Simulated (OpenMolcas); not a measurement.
# Ru³⁺ among point charges: CASSCF and CASPT2 levels and susceptibility

How does a field of 6 point charges split the states of Ru³⁺, and what χT follows?

Program: OpenMolcas 26.06. Level of theory: state-averaged CASSCF and CASPT2, spin-orbit coupling by RASSI with atomic mean-field integrals. These are calculated values, not measurements, unless marked.

## Step 1: The system

| Quantity | Value |
| --- | --- |
| Species | Ru³⁺ (ruthenium, Z = 44, 41 electrons) |
| Basis | ANO-RCC-VTZP [7s6p4d2f1g], 68 functions |
| Scalar Hamiltonian | DKH2, point nucleus |
| Inactive shells | 1s 2s 2p 3s 3p 3d 4s 4p |
| Active space | 5 electrons in 5 orbitals (4d) |
| Some configurations of this space | 4d⁵ |
| Orbitals | optimised for each spin and parity, averaged over all roots |

Outer shells as boxes (Hund's rule):

4d5
```
4d [↑ ][↑ ][↑ ][↑ ][↑ ]
```

The ion sits among 6 point charges of -1.7 e arranged as a trigonal prism (D3h), 2.03 Å from the ion, with a polar angle of 56.5° against the regular 49.1°.

Each step is its own input file, run in one work folder so that later steps find the files of earlier ones. Labels, J, g values, rates, χT and fits are worked out afterwards by a script from the matrices that RASSI stores.

## Step 2: Basis and integrals

Contents of a.inp:

```
&GATEWAY
Coord
1

Ru 0.0 0.0 0.0
Basis=ANO-RCC-VTZP
Group=NoSym
NoMove
AngMom=0.0 0.0 0.0
AMFI
XField
6 Angstrom 0
1.692103 0.000000 1.121466 -1.700000
-0.846052 1.465405 1.121466 -1.700000
-0.846052 -1.465405 1.121466 -1.700000
1.692103 0.000000 -1.121466 -1.700000
-0.846052 1.465405 -1.121466 -1.700000
-0.846052 -1.465405 -1.121466 -1.700000
&SEWARD
```

Log:

```text
Basis set label: RU.ANO-RCC...7S6P4D2F1G.

      Electronic valence basis set:
      ------------------
      Associated Effective Charge  44.000000 au
      Associated Actual Charge     44.000000 au
      Nuclear Model: Point charge

      Shell  nPrim  nBasis  Cartesian Spherical Contaminant
         s      21       7        X
         p      18       6        X
         d      13       4                 X
         f       6       2                 X
         g       4       1                 X
                  Relativistic Douglas-Kroll-Hess integrals:
                    - DKH order of Hamiltonian: 2
                    - DKH order of Properties : 0
                  Atomic mean-field integrals
```

## Step 3: Reference wave functions, sextets, 1 root

Contents of a.inp:

```
&RASSCF
FileOrb=start.orb
Symmetry=1
Spin=6
nActEl=5 0 0
Inactive=18
Ras2=5
CIRoot=1 1 1
SDav=1
CIMx=300
Iter=120 100
PrWF=0.3
OrbListing=Nothing
MaxOrb=0
>>> COPY $Project.JobIph JOB001
```

start.orb holds the contracted functions of the basis, ordered by shell, or the orbitals of the step before.

Log (excerpt; [...] marks lines left out):

```text
[...]
      Number of active orbitals                  5
[...]
      Spin quantum number                      2.5
[...]
      Active orbitals                            5
[...]
      Number of CSFs                             1
      Number of root(s) required                 1
[...]
      Convergence after 11 iterations
[...]
      Natural orbitals and occupation numbers for root  1
      sym 1:   1.000000   1.000000   1.000000   1.000000   1.000000
::    RASSCF root number  1 Total energy:  -4533.58706536
```

## Step 4: CASSCF: quartets, 24 roots

Contents of a.inp:

```
&RASSCF
FileOrb=start.orb
Symmetry=1
Spin=4
nActEl=5 0 0
Inactive=18
Ras2=5
CIRoot=24 24 1
SDav=24
CIMx=300
Iter=120 100
PrWF=0.3
OrbListing=Nothing
MaxOrb=0
>>> COPY $Project.JobIph JOB002
```

Log (excerpt; [...] marks lines left out):

```text
[...]
      Number of active orbitals                  5
[...]
      Spin quantum number                      1.5
[...]
      Active orbitals                            5
[...]
      Number of CSFs                            24
      Number of root(s) required                24
[...]
      Convergence after 13 iterations
[...]
      Natural orbitals and occupation numbers for root  1
      sym 1:   0.186988   0.944655   1.815507   1.055345   0.997505
      Natural orbitals and occupation numbers for root  2
      sym 1:   1.055346   0.186988   1.815507   0.944654   0.997505
      Natural orbitals and occupation numbers for root  3
      sym 1:   0.807103   1.000001   1.207610   0.999999   0.985287
::    RASSCF root number  1 Total energy:  -4533.47509066
::    RASSCF root number  2 Total energy:  -4533.47509063
::    RASSCF root number  3 Total energy:  -4533.46370769
[...]
::    RASSCF root number 21 Total energy:  -4533.37690353
::    RASSCF root number 22 Total energy:  -4533.37690353
::    RASSCF root number 23 Total energy:  -4533.37535037
::    RASSCF root number 24 Total energy:  -4533.37535035
```

## Step 5: CASSCF: doublets, 75 roots

Contents of a.inp:

```
&RASSCF
FileOrb=start.orb
Symmetry=1
Spin=2
nActEl=5 0 0
Inactive=18
Ras2=5
CIRoot=75 75 1
SDav=75
CIMx=300
Iter=120 100
PrWF=0.3
OrbListing=Nothing
MaxOrb=0
>>> COPY $Project.JobIph JOB003
```

Log (excerpt; [...] marks lines left out):

```text
[...]
      Number of active orbitals                  5
[...]
      Spin quantum number                      0.5
[...]
      Active orbitals                            5
[...]
      Number of CSFs                            75
      Number of root(s) required                75
[...]
      Convergence after 16 iterations
[...]
      Natural orbitals and occupation numbers for root  1
      sym 1:   0.610777   1.010579   1.778627   0.610600   0.989416
      Natural orbitals and occupation numbers for root  2
      sym 1:   0.610582   0.989417   1.778627   0.610796   1.010579
      Natural orbitals and occupation numbers for root  3
      sym 1:   1.461887   0.435371   1.737029   0.433942   0.931770
::    RASSCF root number  1 Total energy:  -4533.41907917
::    RASSCF root number  2 Total energy:  -4533.41907917
::    RASSCF root number  3 Total energy:  -4533.41740771
[...]
::    RASSCF root number 27 Total energy:  -4533.37526405
::    RASSCF root number 28 Total energy:  -4533.37192807
::    RASSCF root number 29 Total energy:  -4533.36678901
::    RASSCF root number 30 Total energy:  -4533.36664028
```

## Step 6: RASSI: spin-orbit coupling between the states

Contents of a.inp:

```
&RASSI
NrOfJobIphs=3 1 24 75
1
1 2 3 4 5 6 7 8 9 10 11 12 13 14 15 16 17 18 19 20 21 22 23 24
1 2 3 4 5 6 7 8 9 10 11 12 13 14 15 16 17 18 19 20 21 22 23 24 25 26 27
28 29 30 31 32 33 34 35 36 37 38 39 40 41 42 43 44 45 46 47 48 49 50 51
52 53 54 55 56 57 58 59 60 61 62 63 64 65 66 67 68 69 70 71 72 73 74 75
IphNames
JOB001
JOB002
JOB003
EJob
SpinOrbit
DIPRint=1.0
SOCoupling=1000.0
Subsets=2
Property=9
'ANGMOM' 1 'ANGMOM' 2 'ANGMOM' 3 'MLTPL  1' 1 'MLTPL  1' 2 'MLTPL  1' 3
'AMFI' 1 'AMFI' 2 'AMFI' 3
SOProperty=3
'ANGMOM' 1 'ANGMOM' 2 'ANGMOM' 3
```

Log:

```text
SPIN-FREE ENERGIES:
  (Shifted by EMIN (a.u.) =      -4533.5870653574)

 SF State       Relative EMIN(au)   Rel lowest level(eV)    D:o, cm**(-1)      L_eff

     1             0.0000000000        0.0000000000              0.0000         0.0
     2             0.1119746990        3.0469867836          24575.6058         3.4
     3             0.1119747293        3.0469876086          24575.6124         3.4
     4             0.1233576675        3.3567331364          27073.8786         3.9
     5             0.1233576675        3.3567331364          27073.8786         3.9
     6             0.1240868376        3.3765748671          27233.9129         4.0
     7             0.1240868384        3.3765748890          27233.9131         4.0
     8             0.1244910075        3.3875728899          27322.6180         4.0
     9             0.1246342546        3.3914708416          27354.0571         4.0
    10             0.1255989680        3.4177220313          27565.7872         4.0
    11             0.1455850873        3.9615720428          31952.2334         1.0
    12             0.1512856534        4.1166923487          33203.3630         2.1
    13             0.1512856542        4.1166923707          33203.3632         2.1
    14             0.1516686039        4.1271129629          33287.4109         2.0
    15             0.1519140690        4.1337924078          33341.2843         2.1
    16             0.1519140733        4.1337925257          33341.2852         2.1
    17             0.1571784315        4.2770430096          34496.6783         2.0
    18             0.1571784511        4.2770435435          34496.6826         2.0
    26             0.1679861906        4.5711371170          36868.7073         5.7
    27             0.1679861906        4.5711371170          36868.7073         5.7
    28             0.1696576439        4.6166196775          37235.5489         5.4
    29             0.1696576452        4.6166197126          37235.5491         5.4
    30             0.1715193580        4.6672794989          37644.1479         5.5
    31             0.1720086486        4.6805937746          37751.5347         5.5
    32             0.1749125740        4.7596136109          38388.8727         5.5
    33             0.1749125941        4.7596141568          38388.8771         5.5
    34             0.1770082557        4.8166400139          38848.8217         5.9
    35             0.1770082563        4.8166400308          38848.8218         5.9
    36             0.1798990250        4.8953018552          39483.2722         5.9
    37             0.1807749737        4.9191376329          39675.5207         5.9
    38             0.1808387310        4.9208725588          39689.5138         5.9
    39             0.1869784753        5.0879435098          41037.0319         3.0
    40             0.1869786023        5.0879469680          41037.0598         3.0
    41             0.1961900371        5.3386028779          43058.7361         3.1
    42             0.1961900371        5.3386028779          43058.7361         3.1
    43             0.2041854394        5.5561688584          44813.5241         3.0
    44             0.2046927824        5.5699743629          44924.8730         2.0
    45             0.2057792369        5.5995382966          45163.3222         3.7
    46             0.2059334529        5.6037347277          45197.1687         3.7
    19             0.2082497208        5.6667635895          45705.5307         3.0
Eigenvalues of complex Hamiltonian:
   -----------------------------------
  (Shifted by EMIN (a.u.) =      -4533.5870653574)

 SO State       Relative EMIN(au)   Rel lowest level(eV)    D:o, cm**(-1)     J-value

     1            -0.0009795385        0.0000000000              0.0000         1.2
     2            -0.0009795385        0.0000000000              0.0000         1.2
     3            -0.0009669020        0.0003438559              2.7734         2.1
     4            -0.0009669020        0.0003438559              2.7734         2.1
     5            -0.0009607180        0.0005121318              4.1306         2.5
     6            -0.0009607180        0.0005121318              4.1306         2.5
     7             0.1096943299        3.0115893812          24290.1065         3.4
     8             0.1096943299        3.0115893812          24290.1065         3.4
     9             0.1102000599        3.0253509942          24401.1014         3.6
    10             0.1102000599        3.0253509942          24401.1014         3.6
    11             0.1109655931        3.0461822157          24569.1165         3.6
    12             0.1109655931        3.0461822157          24569.1165         3.6
    13             0.1119339390        3.0725322492          24781.6439         3.5
    14             0.1119339390        3.0725322492          24781.6439         3.5
    15             0.1210485019        3.3205521406          26782.0592         3.8
    16             0.1210485019        3.3205521406          26782.0592         3.8
    17             0.1219214720        3.3443068682          26973.6540         4.1
    18             0.1219214720        3.3443068682          26973.6540         4.1
    19             0.1219854804        3.3460486237          26987.7022         1.4
    20             0.1219854804        3.3460486237          26987.7022         1.4
    21             0.1225979249        3.3627140878          27122.1182         3.4
    22             0.1225979249        3.3627140878          27122.1182         3.4
    23             0.1228878899        3.3706044387          27185.7582         3.3
    24             0.1228878899        3.3706044387          27185.7582         3.3
    25             0.1231198140        3.3769154141          27236.6596         2.0
    26             0.1231198140        3.3769154141          27236.6596         2.0
    27             0.1232232567        3.3797302332          27259.3627         2.0
    28             0.1232232567        3.3797302332          27259.3627         2.0
    29             0.1233642702        3.3835674065          27290.3116         4.1
    30             0.1233642702        3.3835674065          27290.3116         4.1
    31             0.1233992938        3.3845204477          27297.9984         4.4
    32             0.1233992938        3.3845204477          27297.9984         4.4
    33             0.1236303461        3.3908076993          27348.7085         3.6
    34             0.1236303461        3.3908076993          27348.7085         3.6
    35             0.1237092604        3.3929550691          27366.0282         3.8
    36             0.1237092604        3.3929550691          27366.0282         3.8
    37             0.1245066172        3.4146522505          27541.0278         3.1
    38             0.1245066172        3.4146522505          27541.0278         3.1
    39             0.1245510500        3.4158613294          27550.7796         3.1
    40             0.1245510500        3.4158613294          27550.7796         3.1
    41             0.1250470924        3.4293593316          27659.6484         3.1
Weights of the five most important spin-orbit-free states for each spin-orbit state.

 SO State  Total energy (au)           Spin-free states, spin, and weights
 -------------------------------------------------------------------------------------------------------
    1        -0.000980       1 2.5  0.9930   18 1.5  0.0021   17 1.5  0.0021    2 1.5  0.0013    3 1.5  0.0013
    2        -0.000980       1 2.5  0.9930   18 1.5  0.0021   17 1.5  0.0021    2 1.5  0.0013    3 1.5  0.0013
    3        -0.000967       1 2.5  0.9932   11 1.5  0.0026   18 1.5  0.0012   17 1.5  0.0012    2 1.5  0.0008
    4        -0.000967       1 2.5  0.9932   11 1.5  0.0026   18 1.5  0.0012   17 1.5  0.0012    2 1.5  0.0008
    5        -0.000961       1 2.5  0.9933   11 1.5  0.0039   17 1.5  0.0008   18 1.5  0.0008    3 1.5  0.0006
    6        -0.000961       1 2.5  0.9933   11 1.5  0.0039   17 1.5  0.0008   18 1.5  0.0008    3 1.5  0.0006
    7         0.109694       2 1.5  0.4845    3 1.5  0.4845   43 0.5  0.0055   14 1.5  0.0045    8 1.5  0.0034
    8         0.109694       2 1.5  0.4845    3 1.5  0.4845   43 0.5  0.0055   14 1.5  0.0045    8 1.5  0.0034
    9         0.110200       2 1.5  0.4894    3 1.5  0.4894   40 0.5  0.0027   39 0.5  0.0027   12 1.5  0.0022
   10         0.110200       2 1.5  0.4894    3 1.5  0.4894   40 0.5  0.0027   39 0.5  0.0027   12 1.5  0.0022
   11         0.110966       3 1.5  0.4857    2 1.5  0.4856   12 1.5  0.0056   13 1.5  0.0056   39 0.5  0.0038
   12         0.110966       3 1.5  0.4857    2 1.5  0.4856   12 1.5  0.0056   13 1.5  0.0056   39 0.5  0.0038
```

These steps: 1.8 min of run time, 1 thread, shared host.

States without spin-orbit coupling:

| state | degeneracy | E (cm-1) | free-ion L (%) |
| --- | --- | --- | --- |
| 6A1 | 1 | 0 | S (100) |
| 4E | 2 | 24576 | G (73) |
| 4E | 2 | 27074 | G (97) |
| 4E | 2 | 27234 | G (100) |
| 4A1 | 1 | 27323 | G (100) |
| 4A2 | 1 | 27354 | G (99) |
| 4A1 | 1 | 27566 | G (99) |
| 4A2 | 1 | 31952 | P (100) |
| 4E | 2 | 33203 | D (94) |
| 4A1 | 1 | 33287 | D (100) |
| 4E | 2 | 33341 | D (89) |
| 4E | 2 | 34497 | P (71) |
| 2E | 2 | 36869 | I (81) |
| 2E | 2 | 37236 | I (74) |
| 2A1 | 1 | 37644 | I (81) |
| 2A2 | 1 | 37752 | I (82) |
| 2E | 2 | 38389 | I (82) |
| 2E | 2 | 38849 | I (98) |
| 2A1 | 1 | 39483 | I (99) |
| 2A2 | 1 | 39676 | I (100) |
| 2A1 | 1 | 39690 | I (100) |
| 2E | 2 | 41037 | D (55) |
| 2E | 2 | 43059 | D (74) |
| 2A2 | 1 | 44814 | F (96) |

With spin-orbit coupling:

```csv
E (cm-1),Degeneracy,Label,2S+1,g
0.0,2,E1/2,6,0.00 0.00 10.00
2.8,2,E3/2,6,0.00 0.00 6.00
4.1,2,E1/2,6,2.00 6.00 6.00
24290,2,E1/2,4,1.83 2.86 2.86
24401,2,E1/2,4,2.14 3.28 3.28
24569,2,E3/2,4,0.00 0.00 3.97
24782,2,E1/2,4,0.00 0.00 7.95
26782,2,E1/2,4,0.09 0.09 2.15
26974,2,E3/2,4,0.00 0.00 1.65
26988,2,E1/2,4,0.71 0.71 1.92
27122,2,E1/2,4,0.46 0.46 0.92
27186,2,E1/2,4,2.17 2.17 2.38
27237,2,E1/2,4,0.07 0.07 13.48
27259,2,E3/2,4,0.00 0.00 9.40
27290,2,E1/2,4,2.08 2.08 7.41
27298,2,E1/2,4,1.75 4.17 4.17
27349,2,E3/2,4,0.00 0.00 2.57
27366,2,E3/2,4,0.00 0.00 1.56
27541,2,E1/2,4,1.01 3.41 3.41
27551,2,E3/2,4,0.00 0.00 5.12
27660,2,E1/2,4,3.75 3.75 3.97
30780,2,E3/2,4,0.00 0.00 5.66
30926,2,E1/2,4,1.87 4.10 4.10
32285,2,E1/2,4,0.03 2.12 2.12
```

The table of states holds 24 of 67 computed; the rest, higher up, is left out. Labels of spin-orbit levels are those of the rotation subgroup (D3 for D3h). Principal g values are given for doublets only; a zero marks a field direction without first-order Zeeman splitting.

Powder χT (cm³ K/mol): 4.07 at 2 K, 4.31 at 5 K, 4.36 at 10 K, 4.37 at 20 K, 4.37 at 50 K, 4.37 at 100 K, 4.37 at 150 K, 4.37 at 200 K, 4.37 at 250 K, 4.37 at 300 K.

Orbitals of the lowest block (energies include the constant potential of the surroundings):

| shell | space | energy (hartree) | mean occupation | ⟨r²⟩ (bohr²) |
| --- | --- | --- | --- | --- |
| 1s | inactive | -815.4592 | 2.000 | 0.00147 |
| 2s | inactive | -119.0547 | 2.000 | 0.0249 |
| 2p | inactive | -106.3071 | 6.000 | 0.0197 |
| 3s | inactive | -21.1275 | 2.000 | 0.183 |
| 3p | inactive | -16.8149 | 6.000 | 0.187 |
| 3d | inactive | -9.8575 | 10.000 | 0.175 |
| 4s | inactive | -2.0719 | 2.000 | 1.17 |
| 4p | inactive | -0.7515 | 6.000 | 1.42 |
| 4d | RAS2 |  | 5.000 | 2.43 |

(Continued in part 2 of 2.)

Run times: of two timed runs behind this, the shorter needed 86 s of wall time and the longer 1.8 min, on one thread (processor not recorded).
